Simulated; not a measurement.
# Hg: a line through an energy map, part 2 of 2

How does the energy of Hg (P6_3/mmc, No. 194; 2 atoms in the cell) vary with lattice constant a (and b), at lattice constant c = 4.509 Å?

DFT PBEsol+D3(BJ), scalar-relativistic, plane waves, PAW. The steps go on from the part before.

### 11 Point (3.233 Å, 4.509 Å)

Input file input.yaml:

```yaml
crystal:
  lattice:
    - [3.2329, 0.0, 0.0]
    - [-1.61645, 2.7997735279, 0.0]
    - [0.0, 0.0, 4.5094]
  atoms:
    - { symbol: Hg, position: [0.6666666667, 0.3333333333, 0.75] }
    - { symbol: Hg, position: [0.3333333333, 0.6666666667, 0.25] }
basis:
  ecutwfc: 420
kpoints:
  mp_grid: { grid: [18, 18, 10] }
hamiltonian:
  xc: pbesol
  dispersion: d3bj
scf:
  occupations: { method: gaussian, width: 0.15 }
output:
  forces: true
  stress: true
  eigenvalues: true
  write_density: true
  write_potential: true
  elf: true
  volumetric_format: npy
```

Started as:

```console
$ dft run input.yaml --threads 1 --pin off --max-ram 2048MiB --backend cpu --events-out ev --progress --plain --runs-dir out
```

What it wrote, cut to the lines that bear on the results:

```text
Warning: RAYON_NUM_THREADS=1 ignored (pool sized by the plan → 1); use --threads N
[...]
Pseudopotentials: kind: paw
Pseudopotential: Hg, paw, valence charge 20, recommended cutoff 420 eV (normal), Hg.paw
Functional definition: PBEsol
[...]
Crystal: 2 atoms, lattice volume = 40.816 Å³
Basis set: ecut = 420 eV, 795 PW (Γ), exchange–correlation on 48×48×64 points (8 copies of the dense FFT grid, shifted against one another)
Bands: 24, of which v1, the nominal top of the filled ones, is band 20 counted from 1 (19 counted from 0)
Symmetry: 24 space group operations
Space group: P63/mmc (ITA 194), of the structure as read, at distance tolerance 3.4e-5 Å
k-points: 222 of 3240
[...]
SCF iter   1: F=—  HF=-27336.818616 eV  |F-HF|=—  |Δ(HF+E_count)|=         —  Δρ=3.64e-3  dr2=3.41e-3  ethr=1.77e-3  ⟨swp⟩=4.9  Hψ=19963  notcnv=0
[...]
SCF iter   6: F=-27336.818755 eV  HF=-27336.818755 eV  |F-HF|=4.23e-9  |Δ(HF+E_count)|=   2.14e-8  Δρ=4.12e-6  dr2=9.60e-9  ethr=2.50e-10  ⟨swp⟩=7.1  Hψ=27899  notcnv=0
[...]
SCF converged after 6 iterations
Free energy (F): -27336.818755 eV
[...]
E sigma→0 (E₀):  -27336.815715 eV
Entropy (-TS):   -0.006080 eV (-3.040 meV/atom)
Fermi energy:    17.993422 eV
[...]
--- Forces (eV/Å), atoms counted from 1 ---
  atom   1  Hg     0.00000000     0.00000000     0.00000000
  atom   2  Hg     0.00000000    -0.00000000     0.00000000
[...]
--- Stress (GPa, compression-positive) ---
        5.007579      -0.000000       0.000000
        0.000000       5.007579       0.000000
        0.000000       0.000000       6.725301
  P = ⅓ Tr σ = 5.5802 GPa (55.802 kbar)
--- Band table (eV; the first three rows and the last of 222) ---
  k-point 0: bands = ["-97.4008", "-97.3949", "-45.8657", "-45.7787", "-45.7787", "-45.7543", "-45.7508", "-45.7508", "7.3910", "8.9901", "10.3334", "10.3334", "10.3536", "10.3536", "10.6559", "10.6559", "10.8501", "11.8068", "11.8068", "16.5481", "18.6243", "29.2218", "29.2218", "29.4655"]
[...]
```

Wall time 3.3 s (1 thread of AMD EPYC 9R45 (Zen 5), shared host); peak memory 0.47 GiB.

Density in a lattice plane of the grid's cell (edges 3.23 and 4.51 Å, at 0.333 of the third edge), which holds Hg.

Ten even steps from '0' (0.11 e/Å³) to '9' (16.22 e/Å³):
```
000000000000000000
000000000112221100
000000001234553210
000000001357875310
000000002469996420
000000001357875310
000000001234543210
000000000112221100
000000000000000000
000000000000000000
000000000000000000
000000000000000000
000000000000000000
000000000000000000
000000000000000000
000000000000000000
000000000000000000
000000000000000000
000000000000000000
000000000000000000
```
Columns run along the first of these edges and rows up along the second, over one cell in 18 and 20 even steps from the bottom left corner. Atoms in the plane (fractional): Hg at (0.67, 0.75).

ELF in the same plane.

Values, 12 rows by 8 columns:
```
0.24 0.16 0.18 0.27 0.37 0.44 0.43 0.34
0.29 0.16 0.20 0.34 0.48 0.57 0.54 0.45
0.32 0.16 0.21 0.38 0.52 0.72 0.64 0.48
0.29 0.16 0.20 0.34 0.48 0.57 0.55 0.45
0.24 0.17 0.18 0.27 0.37 0.44 0.43 0.34
0.20 0.21 0.20 0.21 0.25 0.29 0.28 0.24
0.24 0.28 0.27 0.22 0.20 0.21 0.20 0.20
0.29 0.35 0.34 0.26 0.19 0.15 0.15 0.21
0.32 0.39 0.37 0.28 0.19 0.13 0.14 0.22
0.29 0.35 0.34 0.26 0.19 0.15 0.15 0.21
0.24 0.28 0.27 0.22 0.19 0.21 0.20 0.19
0.20 0.21 0.20 0.21 0.25 0.28 0.28 0.23
```
Columns run along the first of these edges and rows up along the second, over one cell in 8 and 12 even steps from the bottom left corner. Atoms in the plane (fractional): Hg at (0.67, 0.75).

Both are smooth fields of the valence electrons: close to the nuclei they are not physical.

On the map this point reads 24 meV/atom.

### 12 Grid point (3.272 Å, 4.509 Å)

input.yaml: that of step 11 with these lines changed.

```diff
@@ -2,4 +2,4 @@
   lattice:
-    - [3.2329, 0.0, 0.0]
-    - [-1.61645, 2.7997735279, 0.0]
+    - [3.2723, 0.0, 0.0]
+    - [-1.63615, 2.8338949288, 0.0]
     - [0.0, 0.0, 4.5094]
@@ -21,5 +21 @@
   eigenvalues: true
-  write_density: true
-  write_potential: true
-  elf: true
-  volumetric_format: npy
```

Started as:

```console
$ dft run input.yaml --threads 1 --pin off --max-ram 2048MiB --backend cpu --events-out ev --progress --plain --runs-dir out
```

What it wrote, cut to the lines that bear on the results:

```text
Warning: RAYON_NUM_THREADS=1 ignored (pool sized by the plan → 1); use --threads N
[...]
[... 3 set-up lines as earlier in the session ...]
[...]
Crystal: 2 atoms, lattice volume = 41.817 Å³
Basis set: ecut = 420 eV, 819 PW (Γ), exchange–correlation on 48×48×64 points (8 copies of the dense FFT grid, shifted against one another)
Bands: 24, of which v1, the nominal top of the filled ones, is band 20 counted from 1 (19 counted from 0)
[... 1 set-up line as earlier in the session ...]
Space group: P63/mmc (ITA 194), of the structure as read, at distance tolerance 3.5e-5 Å
k-points: 222 of 3240
[...]
SCF iter   1: F=—  HF=-27336.844137 eV  |F-HF|=—  |Δ(HF+E_count)|=         —  Δρ=3.60e-3  dr2=3.59e-3  ethr=1.77e-3  ⟨swp⟩=4.9  Hψ=20054  notcnv=0
[...]
SCF iter   6: F=-27336.844230 eV  HF=-27336.844230 eV  |F-HF|=3.52e-9  |Δ(HF+E_count)|=   1.54e-8  Δρ=3.80e-6  dr2=8.35e-9  ethr=2.41e-10  ⟨swp⟩=2.8  Hψ=18802  notcnv=0
[...]
SCF converged after 6 iterations
Free energy (F): -27336.844230 eV
[...]
E sigma→0 (E₀):  -27336.841215 eV
Entropy (-TS):   -0.006032 eV (-3.016 meV/atom)
Fermi energy:    17.401991 eV
[...]
--- Forces (eV/Å), atoms counted from 1 ---
  atom   1  Hg    -0.00000000    -0.00000000     0.00000000
  atom   2  Hg     0.00000000     0.00000000     0.00000000
[...]
--- Stress (GPa, compression-positive) ---
        3.204141      -0.000000       0.000000
       -0.000000       3.204141       0.000000
        0.000000       0.000000       4.756366
  P = ⅓ Tr σ = 3.7215 GPa (37.215 kbar)
--- Band table (eV; the first three rows and the last of 222) ---
  k-point 0: bands = ["-97.8970", "-97.8915", "-46.3562", "-46.2757", "-46.2757", "-46.2528", "-46.2489", "-46.2489", "7.0520", "8.5897", "9.8288", "9.8288", "9.8848", "9.8848", "10.1797", "10.1797", "10.4037", "11.2808", "11.2808", "16.1756", "18.1258", "28.3087", "28.3087", "28.8106"]
[...]
```

Wall time 2.7 s (1 thread of AMD EPYC 9R45 (Zen 5), shared host); peak memory 0.49 GiB.

Energy on the map's scale: 11 meV/atom.

### 13 Grid point (3.312 Å, 4.509 Å)

input.yaml: that of step 12 with these lines changed.

```diff
@@ -2,4 +2,4 @@
   lattice:
-    - [3.2723, 0.0, 0.0]
-    - [-1.63615, 2.8338949288, 0.0]
+    - [3.3118, 0.0, 0.0]
+    - [-1.6559, 2.8681029323, 0.0]
     - [0.0, 0.0, 4.5094]
@@ -21 +21,5 @@
   eigenvalues: true
+  write_density: true
+  write_potential: true
+  elf: true
+  volumetric_format: npy
```

Started as:

```console
$ dft run input.yaml --threads 1 --pin off --max-ram 2048MiB --backend cpu --events-out ev --progress --plain --runs-dir out
```

What it wrote, cut to the lines that bear on the results:

```text
[...]
SCF converged after 6 iterations
Free energy (F): -27336.859542 eV
[...]
E sigma→0 (E₀):  -27336.856630 eV
Entropy (-TS):   -0.005824 eV (-2.912 meV/atom)
Fermi energy:    16.840836 eV
[...]
--- Forces (eV/Å), atoms counted from 1 ---
  atom   1  Hg    -0.00000000    -0.00000000     0.00000000
  atom   2  Hg     0.00000000     0.00000000    -0.00000000
[...]
--- Stress (GPa, compression-positive) ---
        1.669085      -0.000000       0.000000
       -0.000000       1.669085       0.000000
        0.000000       0.000000       3.086879
  P = ⅓ Tr σ = 2.1417 GPa (21.417 kbar)
--- Band table (eV; the first three rows and the last of 222) ---
  k-point 0: bands = ["-98.3760", "-98.3710", "-46.8299", "-46.7555", "-46.7555", "-46.7340", "-46.7298", "-46.7298", "6.7248", "8.2001", "9.3431", "9.3431", "9.4312", "9.4312", "9.7182", "9.7182", "9.9689", "10.7728", "10.7728", "15.8169", "17.6447", "27.4272", "27.4272", "28.1713"]
[...]
```

Run time: 4 s. Hardware: 1 thread of AMD EPYC 9R45 (Zen 5), shared host; peak memory 0.46 GiB.

That is 3.3 meV/atom from the zero.

### 14 Results

The summary covers parts 1 to 2.

```
lattice constant a (and b) (Å)  step  energy (meV/atom)  slope (meV/atom per Å)  pressure (GPa)
                         2.996     3                263                   −1816            25.6
                         3.036     4                198                   −1503            20.8
                         3.075     5                144                   −1218            16.7
                         3.115     7                101                    −961            13.2
                         3.154     8                 68                    −742            10.3
                         3.193    10                 42                    −557             7.8
                         3.233    11                 24                    −395             5.6
                         3.272    12                 11                    −256             3.7
                         3.312    13                3.3                    −135             2.1
```

Energies count from the relaxed crystal. Slopes come from the forces (and the stress, where the cell changes), not from differences of energies.

| run | outcome |
| --- | --- |
| step 6, run with xc r2scan, n_extra_bands 2 (against step 5) | converged; the pressure goes from 16.7 to 24.6 GPa |
| step 9, run with ecutrho_ratio 12, xc_grid 2 (against step 8) | 0.0 meV/atom |

In words: Along this line the energy keeps falling to 3.312 Å, the edge of the range. The highest point computed, at 2.996 Å, lies 260 meV/atom above the lowest. This is one cut through a surface in two coordinates; the map's lowest point lies off it. Spin-orbit coupling is left out for Hg.
